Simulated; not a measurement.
**GeHO (quartet): wB97M-V, B2PLYP, RPA-PBE over a scan of the scale of all distances, cc-pVDZ**

Aim: run GeHO (quartet) with these functionals over a scan of the scale of all distances, and hold them against the top wave-function level at the same points.

The runs use an electronic-structure code, Gaussian basis; cc-pVDZ, all electrons in the functionals, frozen cores in the correlation of double hybrids and RPA.

To be run: wB97M-V, B2PLYP, RPA-PBE, at 0.877; 1.000; 1.142; 1.318; 1.529; 1.762; 2.017; 2.421.

31 further runs of the same task are left out: 2 for a known fault of the program, 23 that didn't finish, 6 set aside as unsound or not needed.

### Step 1. The system

The geometry derives from a PBE0/def2-TZVP stationary point (not a proven minimum). All distances are scaled together. No spin-orbit coupling is included. The filled d shell of Ge may be among the frozen orbitals whatever the setting's name suggests; the logs give the count.

3 atoms, charge 0, spin multiplicity 4.

Atoms are counted from 1 here; the program's logs count them from 0.

Bond lengths: Ge1–O2 1.855 Å, Ge1–H3 1.563 Å. Angles: O2–Ge1–H3 114.5°.

No dispersion term is added; wB97M-V holds VV10 nonlocal correlation.

The geometry shown and the zero of energy belong to the point 1.000. The yardstick, RCCSDT(Q), and other wave-function levels (R restricted, U unrestricted, valence and pair active spaces) come from earlier runs.

### Step 2. wB97M-V, 0.877

Contents of in.yaml:

```yaml
crystal:
  periodic: [false, false, false]
  atoms:
    - {symbol: Ge, position_ang: [0.000000, -0.032923, 0.282390]}
    - {symbol: O, position_ang: [0.000000, 0.075576, -1.340898]}
    - {symbol: H, position_ang: [0.000000, 1.173024, 0.933355]}
basis:
  gaussian: {orbitals: cc-pVDZ}
magnetization: {spin_polarized: true, initial_magnetization: 3}
hamiltonian: {xc: {name: wB97M-V}}
output: {forces: true, orbitals: {seedname: orbitals}}
```

On the command line:

```bash
$ dft run in.yaml --threads 1 --pin off --events-out ev --progress --plain --max-ram 2393MiB
```

What it wrote, cut to the lines that bear on the results:

```text
Functional definition: wB97M-V
  name "wB97M-V"
  cite "Mardirossian & Head-Gordon, J. Chem. Phys. 144, 214110 (2016) doi:10.1063/1.4952647"
  cite "Becke, J. Chem. Phys. 107, 8554 (1997) doi:10.1063/1.475007"
  cite "Vydrov & Van Voorhis, J. Chem. Phys. 133, 244103 (2010) doi:10.1063/1.3521275"
  # Of w^i u^j: cxij and so on, Table III.
[...]
  gx(w, u) = 1 - cx + cx01*u + cx10*w
  gss(w, u) = css00 + css04*u^4 + css10*w + css20*w^2 + css43*w^4*u^3
  gos(w, u) = cos00 + cos10*w + (cos20 + cos21*u)*w^2 + (cos60 + cos61*u)*w^6
[...]
      + integral(e_c_pw_mod_opposite_spin*gos(b97_w_opposite, b97_u_opposite)) + vv10(b, c)
503 factors; integrals over basis functions are off by at most 9.7e-4 eV
127 factors; integrals over basis functions are off by at most 3.1e-6 eV
[...]
mean field -58570.96642423 eV, -2152.4433152634 hartree, gradient 1.4e-8 eV, S^2 3.753952; 1 other end points of the search recorded, 0 dependent functions left out
[...]
reference -58570.96645186 eV, -2152.4433162789 hartree; 22, 19 occupied and 24, 27 virtual orbitals, 503 factors
Total energy: -58570.96645186 eV, -2152.4433162789 hartree
Atom 0 at     0.000000    -0.032923     0.282390 Å, force    -0.000000    -4.462781     6.458949 eV/Å
Atom 1 at     0.000000     0.075576    -1.340898 Å, force    -0.000000     0.691363    -8.311947 eV/Å
Atom 2 at     0.000000     1.173024     0.933355 Å, force     0.000000     3.771417     1.852998 eV/Å
Dipole moment:     0.000000    -0.022097     0.211739 e Å
```

Wall time 27 s (1 thread of Arm Neoverse V1, shared host).

From the report: ⟨S²⟩ of the determinant 3.754 (pure quartet: 3.75).

### Step 3. wB97M-V, 1.000

Contents of in.yaml:

```yaml
crystal:
  periodic: [false, false, false]
  atoms:
    - {symbol: Ge, position_ang: [0.000000, -0.037540, 0.321995]}
    - {symbol: O, position_ang: [0.000000, 0.086176, -1.528961]}
    - {symbol: H, position_ang: [0.000000, 1.337542, 1.064259]}
basis:
  gaussian: {orbitals: cc-pVDZ}
magnetization: {spin_polarized: true, initial_magnetization: 3}
hamiltonian: {xc: {name: wB97M-V}}
output: {forces: true, orbitals: {seedname: orbitals}}
```

The command is unchanged.

What it wrote:

```text
Functional definition: wB97M-V
  name "wB97M-V"
  cite "Mardirossian & Head-Gordon, J. Chem. Phys. 144, 214110 (2016) doi:10.1063/1.4952647"
  cite "Becke, J. Chem. Phys. 107, 8554 (1997) doi:10.1063/1.475007"
  cite "Vydrov & Van Voorhis, J. Chem. Phys. 133, 244103 (2010) doi:10.1063/1.3521275"
  # Of w^i u^j: cxij and so on, Table III.
  parameter omega = 0.3/bohr
  parameter cx = 0.15
  parameter cx01 = 1.007
  parameter cx10 = 0.259
  parameter css00 = 0.443
  parameter css04 = -1.437
  parameter css10 = -4.535
  parameter css20 = -3.390
  parameter css43 = 4.278
  parameter cos00 = 1.000
  parameter cos10 = 1.358
  parameter cos20 = 2.924
  parameter cos21 = -8.812
  parameter cos60 = -1.390
  parameter cos61 = 9.142
  parameter b = 6.0
  parameter c = 0.01
  gx(w, u) = 1 - cx + cx01*u + cx10*w
  gss(w, u) = css00 + css04*u^4 + css10*w + css20*w^2 + css43*w^4*u^3
  gos(w, u) = cos00 + cos10*w + (cos20 + cos21*u)*w^2 + (cos60 + cos61*u)*w^6
  exchange = spin_sum(e_x_unif_sr(omega)*gx(b97_w, b97_u_x)) + cx*exact_x_sr(omega) + exact_x_lr(omega)
  correlation = spin_sum(e_c_pw_mod_same_spin*gss(b97_w, b97_u_same))
      + integral(e_c_pw_mod_opposite_spin*gos(b97_w_opposite, b97_u_opposite)) + vv10(b, c)
500 factors; integrals over basis functions are off by at most 1.2e-3 eV
127 factors; integrals over basis functions are off by at most 4.8e-6 eV
mean field evaluation 1: about -58571.0161 eV, gradient 1.5e1 eV
mean field evaluation 2: about -58570.9639 eV, gradient 1.6e1 eV
mean field evaluation 4: about -58572.0851 eV, gradient 5.5e-1 eV
mean field evaluation 8: about -58572.1147 eV, gradient 1.2e-1 eV
mean field evaluation 16: about -58572.1163 eV, gradient 6.2e-4 eV
mean field evaluation 32: about -58572.2036 eV, gradient 4.5e-2 eV
mean field -58572.20474599 eV, -2152.4888227490 hartree, gradient 8.2e-8 eV, S^2 3.757728; 2 other end points of the search recorded, 0 dependent functions left out
the calculation of the forces begins
reference -58572.20477370 eV, -2152.4888237671 hartree; 22, 19 occupied and 24, 27 virtual orbitals, 500 factors
Total energy: -58572.20477370 eV, -2152.4888237671 hartree
Atom 0 at     0.000000    -0.037540     0.321995 Å, force     0.000000    -0.017679     0.454828 eV/Å
Atom 1 at     0.000000     0.086176    -1.528961 Å, force    -0.000000     0.029729    -0.448672 eV/Å
Atom 2 at     0.000000     1.337542     1.064259 Å, force     0.000000    -0.012050    -0.006155 eV/Å
Dipole moment:     0.000000     0.006678     0.314147 e Å
```

Wall time 28 s (1 thread of Arm Neoverse V1, shared host).

From the report: ⟨S²⟩ of the determinant 3.758 (pure quartet: 3.75).

### Step 4. wB97M-V, 1.142

Contents of in.yaml:

```yaml
crystal:
  periodic: [false, false, false]
  atoms:
    - {symbol: Ge, position_ang: [0.000000, -0.042871, 0.367719]}
    - {symbol: O, position_ang: [0.000000, 0.098413, -1.746073]}
    - {symbol: H, position_ang: [0.000000, 1.527473, 1.215384]}
basis:
  gaussian: {orbitals: cc-pVDZ}
magnetization: {spin_polarized: true, initial_magnetization: 3}
hamiltonian: {xc: {name: wB97M-V}}
output: {forces: true, orbitals: {seedname: orbitals}}
```

Launched as before.

What it wrote:

```text
Functional definition: wB97M-V
  name "wB97M-V"
  cite "Mardirossian & Head-Gordon, J. Chem. Phys. 144, 214110 (2016) doi:10.1063/1.4952647"
  cite "Becke, J. Chem. Phys. 107, 8554 (1997) doi:10.1063/1.475007"
  cite "Vydrov & Van Voorhis, J. Chem. Phys. 133, 244103 (2010) doi:10.1063/1.3521275"
  # Of w^i u^j: cxij and so on, Table III.
  parameter omega = 0.3/bohr
  parameter cx = 0.15
  parameter cx01 = 1.007
  parameter cx10 = 0.259
  parameter css00 = 0.443
  parameter css04 = -1.437
  parameter css10 = -4.535
  parameter css20 = -3.390
  parameter css43 = 4.278
  parameter cos00 = 1.000
  parameter cos10 = 1.358
  parameter cos20 = 2.924
  parameter cos21 = -8.812
  parameter cos60 = -1.390
  parameter cos61 = 9.142
  parameter b = 6.0
  parameter c = 0.01
  gx(w, u) = 1 - cx + cx01*u + cx10*w
  gss(w, u) = css00 + css04*u^4 + css10*w + css20*w^2 + css43*w^4*u^3
  gos(w, u) = cos00 + cos10*w + (cos20 + cos21*u)*w^2 + (cos60 + cos61*u)*w^6
  exchange = spin_sum(e_x_unif_sr(omega)*gx(b97_w, b97_u_x)) + cx*exact_x_sr(omega) + exact_x_lr(omega)
  correlation = spin_sum(e_c_pw_mod_same_spin*gss(b97_w, b97_u_same))
      + integral(e_c_pw_mod_opposite_spin*gos(b97_w_opposite, b97_u_opposite)) + vv10(b, c)
502 factors; integrals over basis functions are off by at most 8.9e-4 eV
127 factors; integrals over basis functions are off by at most 9.5e-6 eV
mean field evaluation 1: about -58570.0183 eV, gradient 1.6e1 eV
mean field evaluation 2: about -58569.2279 eV, gradient 2.3e1 eV
mean field evaluation 4: about -58571.4680 eV, gradient 5.0e-1 eV
mean field evaluation 8: about -58571.4869 eV, gradient 1.5e-1 eV
mean field evaluation 16: about -58571.4890 eV, gradient 2.3e-3 eV
mean field evaluation 32: about -58571.6168 eV, gradient 5.5e-1 eV
mean field -58571.61985007 eV, -2152.4673282201 hartree, gradient 1.3e-7 eV, S^2 3.772618; 2 other end points of the search recorded, 0 dependent functions left out
the calculation of the forces begins
reference -58571.61987810 eV, -2152.4673292503 hartree; 22, 19 occupied and 24, 27 virtual orbitals, 502 factors
Total energy: -58571.61987810 eV, -2152.4673292503 hartree
Atom 0 at     0.000000    -0.042871     0.367719 Å, force     0.000000     1.722756    -1.388933 eV/Å
Atom 1 at     0.000000     0.098413    -1.746073 Å, force    -0.000000    -0.135760     2.266787 eV/Å
Atom 2 at     0.000000     1.527473     1.215384 Å, force    -0.000000    -1.586996    -0.877854 eV/Å
Dipole moment:    -0.000000    -0.032160     0.401249 e Å
```

Run time: 26 s. Hardware: 1 thread of Arm Neoverse V1, shared host.

From the report: ⟨S²⟩ of the determinant 3.773 (pure quartet: 3.75).

From 1.000: +0.585 eV.

### Step 5. wB97M-V, 1.318

Contents of in.yaml:

```yaml
crystal:
  periodic: [false, false, false]
  atoms:
    - {symbol: Ge, position_ang: [0.000000, -0.049478, 0.424390]}
    - {symbol: O, position_ang: [0.000000, 0.113580, -2.015170]}
    - {symbol: H, position_ang: [0.000000, 1.762880, 1.402694]}
basis:
  gaussian: {orbitals: cc-pVDZ}
magnetization: {spin_polarized: true, initial_magnetization: 3}
hamiltonian: {xc: {name: wB97M-V}}
output: {forces: true, orbitals: {seedname: orbitals}}
```

The command is unchanged.

What it wrote:

```text
Functional definition: wB97M-V
  name "wB97M-V"
  cite "Mardirossian & Head-Gordon, J. Chem. Phys. 144, 214110 (2016) doi:10.1063/1.4952647"
  cite "Becke, J. Chem. Phys. 107, 8554 (1997) doi:10.1063/1.475007"
  cite "Vydrov & Van Voorhis, J. Chem. Phys. 133, 244103 (2010) doi:10.1063/1.3521275"
  # Of w^i u^j: cxij and so on, Table III.
  parameter omega = 0.3/bohr
  parameter cx = 0.15
  parameter cx01 = 1.007
  parameter cx10 = 0.259
  parameter css00 = 0.443
  parameter css04 = -1.437
  parameter css10 = -4.535
  parameter css20 = -3.390
  parameter css43 = 4.278
  parameter cos00 = 1.000
  parameter cos10 = 1.358
  parameter cos20 = 2.924
  parameter cos21 = -8.812
  parameter cos60 = -1.390
  parameter cos61 = 9.142
  parameter b = 6.0
  parameter c = 0.01
  gx(w, u) = 1 - cx + cx01*u + cx10*w
  gss(w, u) = css00 + css04*u^4 + css10*w + css20*w^2 + css43*w^4*u^3
  gos(w, u) = cos00 + cos10*w + (cos20 + cos21*u)*w^2 + (cos60 + cos61*u)*w^6
  exchange = spin_sum(e_x_unif_sr(omega)*gx(b97_w, b97_u_x)) + cx*exact_x_sr(omega) + exact_x_lr(omega)
  correlation = spin_sum(e_c_pw_mod_same_spin*gss(b97_w, b97_u_same))
      + integral(e_c_pw_mod_opposite_spin*gos(b97_w_opposite, b97_u_opposite)) + vv10(b, c)
500 factors; integrals over basis functions are off by at most 1.3e-3 eV
127 factors; integrals over basis functions are off by at most 2.0e-5 eV
mean field evaluation 1: about -58567.7858 eV, gradient 2.0e1 eV
mean field evaluation 2: about -58561.3634 eV, gradient 4.3e1 eV
mean field evaluation 4: about -58570.2224 eV, gradient 1.5e0 eV
mean field evaluation 8: about -58570.3013 eV, gradient 5.8e-1 eV
mean field evaluation 16: about -58570.3288 eV, gradient 2.4e-2 eV
mean field evaluation 32: about -58570.3290 eV, gradient 4.3e-5 eV
mean field -58570.32901874 eV, -2152.4198910436 hartree, gradient 2.6e-7 eV, S^2 3.806496; 4 other end points of the search recorded, 0 dependent functions left out
the calculation of the forces begins
reference -58570.32904719 eV, -2152.4198920894 hartree; 22, 19 occupied and 24, 27 virtual orbitals, 500 factors
Total energy: -58570.32904719 eV, -2152.4198920894 hartree
Atom 0 at     0.000000    -0.049478     0.424390 Å, force     0.000000     2.186816    -0.485376 eV/Å
Atom 1 at     0.000000     0.113580    -2.015170 Å, force    -0.000000    -0.100069     1.623128 eV/Å
Atom 2 at     0.000000     1.762880     1.402694 Å, force     0.000000    -2.086747    -1.137752 eV/Å
Dipole moment:    -0.000000    -0.141861     0.237046 e Å
```

It took 21 s on 1 thread of Arm Neoverse V1, shared host.

From the report: ⟨S²⟩ of the determinant 3.806 (pure quartet: 3.75).

From 1.000: +1.876 eV.

### Step 6. wB97M-V, 1.529

Contents of in.yaml:

```yaml
crystal:
  periodic: [false, false, false]
  atoms:
    - {symbol: Ge, position_ang: [0.000000, -0.057399, 0.492331]}
    - {symbol: O, position_ang: [0.000000, 0.131763, -2.337781]}
    - {symbol: H, position_ang: [0.000000, 2.045101, 1.627253]}
basis:
  gaussian: {orbitals: cc-pVDZ}
magnetization: {spin_polarized: true, initial_magnetization: 3}
hamiltonian: {xc: {name: wB97M-V}}
output: {orbitals: {seedname: orbitals}}
```

Launched as before.

What it wrote:

```text
Functional definition: wB97M-V
  name "wB97M-V"
  cite "Mardirossian & Head-Gordon, J. Chem. Phys. 144, 214110 (2016) doi:10.1063/1.4952647"
  cite "Becke, J. Chem. Phys. 107, 8554 (1997) doi:10.1063/1.475007"
  cite "Vydrov & Van Voorhis, J. Chem. Phys. 133, 244103 (2010) doi:10.1063/1.3521275"
  # Of w^i u^j: cxij and so on, Table III.
  parameter omega = 0.3/bohr
  parameter cx = 0.15
  parameter cx01 = 1.007
  parameter cx10 = 0.259
  parameter css00 = 0.443
  parameter css04 = -1.437
  parameter css10 = -4.535
  parameter css20 = -3.390
  parameter css43 = 4.278
  parameter cos00 = 1.000
  parameter cos10 = 1.358
  parameter cos20 = 2.924
  parameter cos21 = -8.812
  parameter cos60 = -1.390
  parameter cos61 = 9.142
  parameter b = 6.0
  parameter c = 0.01
  gx(w, u) = 1 - cx + cx01*u + cx10*w
  gss(w, u) = css00 + css04*u^4 + css10*w + css20*w^2 + css43*w^4*u^3
  gos(w, u) = cos00 + cos10*w + (cos20 + cos21*u)*w^2 + (cos60 + cos61*u)*w^6
  exchange = spin_sum(e_x_unif_sr(omega)*gx(b97_w, b97_u_x)) + cx*exact_x_sr(omega) + exact_x_lr(omega)
  correlation = spin_sum(e_c_pw_mod_same_spin*gss(b97_w, b97_u_same))
      + integral(e_c_pw_mod_opposite_spin*gos(b97_w_opposite, b97_u_opposite)) + vv10(b, c)
502 factors; integrals over basis functions are off by at most 1.1e-3 eV
127 factors; integrals over basis functions are off by at most 3.8e-5 eV
mean field evaluation 1: about -58564.4494 eV, gradient 2.5e1 eV
mean field evaluation 2: about -58498.9252 eV, gradient 9.1e1 eV
mean field evaluation 4: about -58568.5120 eV, gradient 2.3e0 eV
mean field evaluation 8: about -58569.0639 eV, gradient 8.2e-1 eV
mean field evaluation 16: about -58569.1146 eV, gradient 2.3e-1 eV
mean field evaluation 32: about -58569.1542 eV, gradient 4.3e-3 eV
mean field -58569.15418227 eV, -2152.3767165999 hartree, gradient 7.9e-6 eV, S^2 3.758083; 4 other end points of the search recorded, 0 dependent functions left out
reference -58569.15421102 eV, -2152.3767176565 hartree; 22, 19 occupied and 24, 27 virtual orbitals, 502 factors
Total energy: -58569.15421102 eV, -2152.3767176565 hartree
```

Run time: 19 s. Hardware: 1 thread of Arm Neoverse V1, shared host.

From the report: ⟨S²⟩ of the determinant 3.758 (pure quartet: 3.75).

From 1.000: +3.051 eV.

### Step 7. wB97M-V, 1.762

Contents of in.yaml:

```yaml
crystal:
  periodic: [false, false, false]
  atoms:
    - {symbol: Ge, position_ang: [0.000000, -0.066146, 0.567356]}
    - {symbol: O, position_ang: [0.000000, 0.151842, -2.694029]}
    - {symbol: H, position_ang: [0.000000, 2.356749, 1.875225]}
basis:
  gaussian: {orbitals: cc-pVDZ}
magnetization: {spin_polarized: true, initial_magnetization: 3}
hamiltonian: {xc: {name: wB97M-V}}
output: {orbitals: {seedname: orbitals}}
```

The command is unchanged.

What it wrote:

```text
Functional definition: wB97M-V
  name "wB97M-V"
  cite "Mardirossian & Head-Gordon, J. Chem. Phys. 144, 214110 (2016) doi:10.1063/1.4952647"
  cite "Becke, J. Chem. Phys. 107, 8554 (1997) doi:10.1063/1.475007"
  cite "Vydrov & Van Voorhis, J. Chem. Phys. 133, 244103 (2010) doi:10.1063/1.3521275"
  # Of w^i u^j: cxij and so on, Table III.
  parameter omega = 0.3/bohr
  parameter cx = 0.15
  parameter cx01 = 1.007
  parameter cx10 = 0.259
  parameter css00 = 0.443
  parameter css04 = -1.437
  parameter css10 = -4.535
  parameter css20 = -3.390
  parameter css43 = 4.278
  parameter cos00 = 1.000
  parameter cos10 = 1.358
  parameter cos20 = 2.924
  parameter cos21 = -8.812
  parameter cos60 = -1.390
  parameter cos61 = 9.142
  parameter b = 6.0
  parameter c = 0.01
  gx(w, u) = 1 - cx + cx01*u + cx10*w
  gss(w, u) = css00 + css04*u^4 + css10*w + css20*w^2 + css43*w^4*u^3
  gos(w, u) = cos00 + cos10*w + (cos20 + cos21*u)*w^2 + (cos60 + cos61*u)*w^6
  exchange = spin_sum(e_x_unif_sr(omega)*gx(b97_w, b97_u_x)) + cx*exact_x_sr(omega) + exact_x_lr(omega)
  correlation = spin_sum(e_c_pw_mod_same_spin*gss(b97_w, b97_u_same))
      + integral(e_c_pw_mod_opposite_spin*gos(b97_w_opposite, b97_u_opposite)) + vv10(b, c)
504 factors; integrals over basis functions are off by at most 6.8e-4 eV
127 factors; integrals over basis functions are off by at most 6.1e-5 eV
mean field evaluation 1: about -58562.0175 eV, gradient 2.7e1 eV
mean field evaluation 2: about -58463.6336 eV, gradient 8.4e1 eV
mean field evaluation 4: about -58566.9672 eV, gradient 2.7e0 eV
mean field evaluation 8: about -58566.7151 eV, gradient 6.8e0 eV
mean field evaluation 16: about -58568.1530 eV, gradient 3.0e-1 eV
mean field evaluation 32: about -58568.1961 eV, gradient 6.5e-6 eV
mean field evaluation 64: about -58568.1961 eV, gradient 1.0e-3 eV
mean field -58568.34763740 eV, -2152.3470766226 hartree, gradient 6.5e-6 eV, S^2 4.231785; 6 other end points of the search recorded, 0 dependent functions left out
reference -58568.34766669 eV, -2152.3470776989 hartree; 22, 19 occupied and 24, 27 virtual orbitals, 504 factors
Total energy: -58568.34766669 eV, -2152.3470776989 hartree
```

It took 31 s on 1 thread of Arm Neoverse V1, shared host.

From the report: ⟨S²⟩ of the determinant 4.232 (pure quartet: 3.75).

From 1.000: +3.857 eV.

### Step 8. wB97M-V, 2.017

Contents of in.yaml:

```yaml
crystal:
  periodic: [false, false, false]
  atoms:
    - {symbol: Ge, position_ang: [0.000000, -0.075719, 0.649465]}
    - {symbol: O, position_ang: [0.000000, 0.173817, -3.083914]}
    - {symbol: H, position_ang: [0.000000, 2.697822, 2.146611]}
basis:
  gaussian: {orbitals: cc-pVDZ}
magnetization: {spin_polarized: true, initial_magnetization: 3}
hamiltonian: {xc: {name: wB97M-V}}
output: {orbitals: {seedname: orbitals}}
```

Launched as before.

What it wrote:

```text
Functional definition: wB97M-V
  name "wB97M-V"
  cite "Mardirossian & Head-Gordon, J. Chem. Phys. 144, 214110 (2016) doi:10.1063/1.4952647"
  cite "Becke, J. Chem. Phys. 107, 8554 (1997) doi:10.1063/1.475007"
  cite "Vydrov & Van Voorhis, J. Chem. Phys. 133, 244103 (2010) doi:10.1063/1.3521275"
  # Of w^i u^j: cxij and so on, Table III.
  parameter omega = 0.3/bohr
  parameter cx = 0.15
  parameter cx01 = 1.007
  parameter cx10 = 0.259
  parameter css00 = 0.443
  parameter css04 = -1.437
  parameter css10 = -4.535
  parameter css20 = -3.390
  parameter css43 = 4.278
  parameter cos00 = 1.000
  parameter cos10 = 1.358
  parameter cos20 = 2.924
  parameter cos21 = -8.812
  parameter cos60 = -1.390
  parameter cos61 = 9.142
  parameter b = 6.0
  parameter c = 0.01
  gx(w, u) = 1 - cx + cx01*u + cx10*w
  gss(w, u) = css00 + css04*u^4 + css10*w + css20*w^2 + css43*w^4*u^3
  gos(w, u) = cos00 + cos10*w + (cos20 + cos21*u)*w^2 + (cos60 + cos61*u)*w^6
  exchange = spin_sum(e_x_unif_sr(omega)*gx(b97_w, b97_u_x)) + cx*exact_x_sr(omega) + exact_x_lr(omega)
  correlation = spin_sum(e_c_pw_mod_same_spin*gss(b97_w, b97_u_same))
      + integral(e_c_pw_mod_opposite_spin*gos(b97_w_opposite, b97_u_opposite)) + vv10(b, c)
503 factors; integrals over basis functions are off by at most 2.1e-4 eV
127 factors; integrals over basis functions are off by at most 8.3e-5 eV
mean field evaluation 1: about -58560.6466 eV, gradient 2.8e1 eV
mean field evaluation 2: about -58450.9634 eV, gradient 7.9e1 eV
mean field evaluation 4: about -58565.9055 eV, gradient 3.0e0 eV
mean field evaluation 8: about -58565.5592 eV, gradient 9.5e0 eV
mean field evaluation 16: about -58567.6289 eV, gradient 1.8e-1 eV
mean field evaluation 32: about -58567.6835 eV, gradient 3.8e-5 eV
mean field evaluation 64: about -58567.9271 eV, gradient 1.4e-4 eV
mean field evaluation 96: about -58567.4102 eV, gradient 3.0e-3 eV
mean field evaluation 128: about -58567.9194 eV, gradient 3.6e-1 eV
mean field -58567.92710744 eV, -2152.3316224317 hartree, gradient 2.4e-6 eV, S^2 4.558222; 10 other end points of the search recorded, 0 dependent functions left out
reference -58567.92713814 eV, -2152.3316235597 hartree; 22, 19 occupied and 24, 27 virtual orbitals, 503 factors
Total energy: -58567.92713814 eV, -2152.3316235597 hartree
```

Run time: 68 s. Hardware: 1 thread of Arm Neoverse V1, shared host.

From the report: ⟨S²⟩ of the determinant 4.558 (pure quartet: 3.75). The determinant is far from a pure spin state, so its energy mixes those of several spin states (harmless only where they are near-degenerate, as at dissociation).

From 1.000: +4.278 eV.

[end of part 1 of 3]
